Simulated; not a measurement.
# NbIr3: response to strain

Aim: deform NbIr3 (zz strain of -1 %) and compute stress, forces and field gradients with LAPW, PAW and all-electron datasets made for the crystal.

Method: DFT LDA, scalar-relativistic.

## 1. The system as given

It takes space group Pm-3m (No. 221, cubic). Conventional cell: a = 3.890 Å, b = 3.890 Å, c = 3.890 Å, α = 90.00°, β = 90.00°, γ = 90.00°. Around Nb (site symmetry m-3m) lie 12 Ir at 2.75 Å. Ir (site symmetry 4/mmm) is surrounded by 4 Nb at 2.75 Å and 8 Ir at 2.75 Å.

Structure file:

```cif
data_structure
_symmetry_space_group_name_H-M 'P 1'
_symmetry_Int_Tables_number 1
_cell_length_a 3.8900
_cell_length_b 3.8900
_cell_length_c 3.8900
_cell_angle_alpha 90.000
_cell_angle_beta 90.000
_cell_angle_gamma 90.000
_cell_volume 58.86
loop_
_atom_site_label
_atom_site_type_symbol
_atom_site_fract_x
_atom_site_fract_y
_atom_site_fract_z
_atom_site_occupancy
Nb1 Nb 0.00000 0.00000 0.00000 1
Ir1 Ir 0.00000 0.50000 0.50000 1
Ir2 Ir 0.50000 0.00000 0.50000 1
Ir3 Ir 0.50000 0.50000 0.00000 1
```

Atoms are numbered in the order of the input: Nb1, Ir2, Ir3, Ir4.

## 2. The deformed structure

Space group Pm-3m before, P4/mmm after.

## 3. Full-potential LAPW

input.yaml

```yaml
crystal:
  lattice:
    - [3.89, 0.0, 0.0]
    - [0.0, 3.89, 0.0]
    - [0.0, 0.0, 3.8511]
  atoms:
    - { symbol: Nb, position: [0.0, 0.0, 0.0] }
    - { symbol: Ir, position: [0.0, 0.5, 0.5] }
    - { symbol: Ir, position: [0.5, 0.0, 0.5] }
    - { symbol: Ir, position: [0.5, 0.5, 0.0] }
kpoints:
  mp_grid: { grid: [9, 9, 9] }
  band_path:
    path:
      - [0.0, 0.0, 0.0]
      - [0.0, 0.5, 0.0]
      - [0.5, 0.5, 0.0]
      - [0.0, 0.0, 0.0]
      - [0.0, 0.0, 0.5]
      - [0.0, 0.5, 0.5]
      - [0.5, 0.5, 0.5]
      - [0.0, 0.0, 0.5]
      - [0.0, 0.5, 0.0]
    npoints: 5
scf:
  occupations: { method: fermi_dirac, width: 0.03 }
hamiltonian:
  xc: lda
  pseudopotentials: { kind: all_electron, lapw: { basis_error: 0.001 } }
output:
  forces: true
  stress: true
  eigenvalues: true
```

On the command line:

```console
> dft run input.yaml --threads 1 --pin off --max-ram 4096MiB --backend cpu --events-out ev --progress --plain --runs-dir out
```

Standard output (excerpt; [...] marks lines left out):

```text
LAPW: plane waves up to 8.531 Å⁻¹, error target 1.0e-3 eV per atom; small_component_spin mean_spin; Nb in spheres of 1.368 Å, 29 of its electrons in bands, Dirac shells []; Ir in spheres of 1.368 Å, 41 of its electrons in bands, Dirac shells []
[...]
Pseudopotentials: kind: all_electron
Pseudopotential: Nb, LAPW, valence charge 29, Koelling and Harmon's equation, gaussian nucleus
Pseudopotential: Ir, LAPW, valence charge 41, Koelling and Harmon's equation, gaussian nucleus
Functional definition: SPW92
[...]
Crystal: 4 atoms, lattice volume = 58.275 Å³
Basis set: ecut = 277.2781014537826 eV, 619 PW (Γ), exchange–correlation at level 2
Bands: 92, of which v1, the nominal top of the filled ones, is band 76 counted from 1 (75 counted from 0)
Symmetry: 16 space group operations
Space group: P4/mmm (ITA 123), of the structure as read, at distance tolerance 3.9e-5 Å
k-points: 75 of 729
[...]
SCF iter   1: F=—  HF=-1558103.496561 eV  |F-HF|=—  |Δ(HF+E_count)|=         —  Δρ=6.27e-2  dr2=4.57e0  ethr=3.01e-3  ⟨swp⟩=2.0  Hψ=41937  notcnv=0
[...]
the basis was enlarged: its passes take 1.4 MiB over the memory plan, 1 of 1 planned eigensolver slots
[...]
SCF iter  11: F=-1558101.405117 eV  HF=-1558101.405117 eV  |F-HF|=4.70e-8  |Δ(HF+E_count)|=   8.57e-8  Δρ=7.77e-6  dr2=3.88e-8  ethr=4.08e-10  ⟨swp⟩=2.0  Hψ=20204  notcnv=0
[...]
NSCF: frozen V_eff on 41 k-points
SCF converged after 11 iterations
Free energy (F): -1558101.405117 eV
[...]
E sigma→0 (E₀):  -1558101.403281 eV
Entropy (-TS):   -0.003672 eV (-0.918 meV/atom)
Fermi energy:    29.205222 eV
[...]
--- Forces (eV/Å), atoms counted from 1 ---
  atom   1  Nb    -0.00000000     0.00000000     0.00000000
  atom   2  Ir     0.00000000     0.00000000     0.00000000
  atom   3  Ir    -0.00000000    -0.00000000     0.00000000
  atom   4  Ir     0.00000000     0.00000000     0.00000000
[...]
--- Stress (GPa, compression-positive) ---
       -5.383450       0.000000       0.000000
        0.000000      -5.383450       0.000000
        0.000000       0.000000      -2.079127
  P = ⅓ Tr σ = -4.2820 GPa (-42.820 kbar)
--- Band table (eV; the first three rows and the last of 75) ---
[...]
```

It took 3.4 min on 1 thread of Arm Neoverse V2, shared host; peak memory 1.1 GiB.

This run gives: pressure -4.28 GPa; no gap.

## 4. PAW on the default files

input.yaml

```yaml
crystal:
  lattice:
    - [3.89, 0.0, 0.0]
    - [0.0, 3.89, 0.0]
    - [0.0, 0.0, 3.8511]
  atoms:
    - { symbol: Nb, position: [0.0, 0.0, 0.0] }
    - { symbol: Ir, position: [0.0, 0.5, 0.5] }
    - { symbol: Ir, position: [0.5, 0.0, 0.5] }
    - { symbol: Ir, position: [0.5, 0.5, 0.0] }
kpoints:
  mp_grid: { grid: [9, 9, 9] }
scf:
  occupations: { method: fermi_dirac, width: 0.03 }
hamiltonian:
  xc: lda
  pseudopotentials: { kind: paw }
output:
  forces: true
  stress: true
  eigenvalues: true
  efg: { contact_densities: true }
```

On the command line:

```console
> dft run input.yaml --threads 1 --pin off --max-ram 4096MiB --backend cpu --events-out ev --progress --plain --runs-dir out
```

Standard output (excerpt; [...] marks lines left out):

```text
Nb, Ir: output.efg is read without spin–orbit coupling, which moves field gradients at and beside such atoms by some per cent and up to a factor of two; PAW files take it under magnetization.noncollinear and magnetization.spin_orbit
[...]
Pseudopotentials: kind: paw
Pseudopotential: Nb, paw, valence charge 13, recommended cutoff 420 eV (normal)
Pseudopotential: Ir, paw, valence charge 17, recommended cutoff 420 eV (normal)
[... 1 set-up line as earlier in the session ...]
[...]
Crystal: 4 atoms, lattice volume = 58.275 Å³
Basis set: ecut = 420 eV, 1157 PW (Γ)
Bands: 39, of which v1, the nominal top of the filled ones, is band 32 counted from 1 (31 counted from 0)
[... 2 set-up lines as earlier in the session ...]
k-points: 75 of 729
[...]
--- Stress (GPa, compression-positive) ---
       -5.405223       0.000000       0.000000
        0.000000      -5.405223       0.000000
        0.000000       0.000000      -2.099864
  P = ⅓ Tr σ = -4.3034 GPa (-43.034 kbar)
--- PAW observables at the nuclei: V_zz in 10²¹ V/m², potentials from the cell's mean, atoms counted from 1 ---
  atom   1  Nb V_zz =    +0.034188   η = 0.0000   by run symmetry: allowed
            electrostatic potential = -6153.610258 V   contact ρ = 538589.863390 e/Å³
  atom   2  Ir V_zz =    +1.560976   η = 0.9049   by run symmetry: allowed
            electrostatic potential = -15796.412679 V   contact ρ = 11123814.754576 e/Å³
  atom   3  Ir V_zz =    +1.560976   η = 0.9049   by run symmetry: allowed
            electrostatic potential = -15796.412679 V   contact ρ = 11123814.754576 e/Å³
  atom   4  Ir V_zz =    -1.383621   η = 0.0000   by run symmetry: allowed
            electrostatic potential = -15796.434582 V   contact ρ = 11123812.418693 e/Å³
--- Band table (eV; the first three rows and the last of 75) ---
[...]
```

Run time: 9.5 s. Hardware: 1 thread of Arm Neoverse V2, shared host; peak memory 0.46 GiB.

This run gives: pressure -4.30 GPa; no gap; Vzz Nb1 0.03 (η = 0.00), Ir2 1.56 (η = 0.90), Ir4 -1.38 (η = 0.00) (10²¹ V/m²).

## 5. All-electron PAW on datasets made for the crystal

Changes to input.yaml since step 4:

```diff
@@ -16,3 +16,3 @@
   xc: lda
-  pseudopotentials: { kind: paw }
+  pseudopotentials: { kind: all_electron, datasets: crystal }
 output:
```

On the command line:

```console
> dft run input.yaml --threads 1 --pin off --max-ram 4096MiB --backend cpu --events-out ev --progress --plain --runs-dir out
```

Standard output (excerpt; [...] marks lines left out):

```text
[...]
band count auto-derived: 41 (N_el = 64.0; filled up to band 32; 39 by the electrons, moments and atoms)
Nb, Ir: output.efg is read without spin–orbit coupling, which moves field gradients at and beside such atoms by some per cent and up to a factor of two; PAW files take it under magnetization.noncollinear and magnetization.spin_orbit
[...]
[... 1 set-up line as earlier in the session ...]
Pseudopotential: Nb, paw, valence charge 13, recommended cutoff 260 eV (normal), Koelling and Harmon's equation, gaussian nucleus
Pseudopotential: Ir, paw, valence charge 17, recommended cutoff 260 eV (normal), Koelling and Harmon's equation, gaussian nucleus
[... 1 set-up line as earlier in the session ...]
[...]
Crystal: 4 atoms, lattice volume = 58.275 Å³
Basis set: ecut = 260 eV, 547 PW (Γ)
Bands: 41, of which v1, the nominal top of the filled ones, is band 32 counted from 1 (31 counted from 0)
[...]
--- Stress (GPa, compression-positive) ---
       -5.383925       0.000000       0.000000
        0.000000      -5.383925       0.000000
        0.000000       0.000000      -2.079638
  P = ⅓ Tr σ = -4.2825 GPa (-42.825 kbar)
--- PAW observables at the nuclei: V_zz in 10²¹ V/m², potentials from the cell's mean, atoms counted from 1 ---
  atom   1  Nb V_zz =    +0.035885   η = 0.0000   by run symmetry: allowed
            electrostatic potential = -6149.557226 V   contact ρ = 538638.780587 e/Å³
  atom   2  Ir V_zz =    +1.595223   η = 0.9577   by run symmetry: allowed
            electrostatic potential = -15789.971658 V   contact ρ = 11117238.806820 e/Å³
  atom   3  Ir V_zz =    +1.595223   η = 0.9577   by run symmetry: allowed
            electrostatic potential = -15789.971659 V   contact ρ = 11117238.806828 e/Å³
  atom   4  Ir V_zz =    -1.458679   η = 0.0000   by run symmetry: allowed
            electrostatic potential = -15789.992425 V   contact ρ = 11117236.449015 e/Å³
--- Band table (eV; the first three rows and the last of 75) ---
[...]
```

Wall time 44 s (1 thread of Arm Neoverse V2, shared host); peak memory 1 GiB.

In short: pressure -4.28 GPa; no gap; Vzz Nb1 0.04 (η = 0.00), Ir2 1.60 (η = 0.96), Ir4 -1.46 (η = 0.00) (10²¹ V/m²).

## 6. Side by side

Stress (GPa, compression positive):

```tsv
method	xx	yy	zz	yz	xz	xy
LAPW	-5.38	-5.38	-2.08	0.00	0.00	0.00
PAW	-5.41	-5.41	-2.10	0.00	0.00	0.00
crystal datasets	-5.38	-5.38	-2.08	0.00	0.00	0.00
```

```
          method  pressure (GPa)  Vzz Nb1 (10²¹ V/m²)  Vzz Ir2 (10²¹ V/m²)  Vzz Ir4 (10²¹ V/m²)  SCF cycles, by the record's count
            LAPW           -4.28                    –                    –                    –                                 11
             PAW           -4.30                 0.03                 1.56                -1.38                                  6
crystal datasets           -4.28                 0.04                 1.60                -1.46                                 11
```

## 7. Results

| quantity | value |
| --- | --- |
| pressure | LAPW -4.28, PAW -4.30, crystal datasets -4.28 GPa |
| largest shear or deviatoric stress (LAPW) | 2.20 GPa |

In words: The largest part of the stress beyond the pressure is 2.20 GPa in size, in the zz component; the atoms are carried along and not relaxed. No run of the undeformed cell stands beside it, so pressure and stress hold what the given cell had before the change, as far as its symmetry allows. PAW: stress within 0.03 GPa of LAPW. Crystal datasets: stress within 0.01 GPa of LAPW. Spin-orbit coupling is left out, though the cell holds Ir; in elements this heavy it can shift bands and gaps by tenths of an eV.
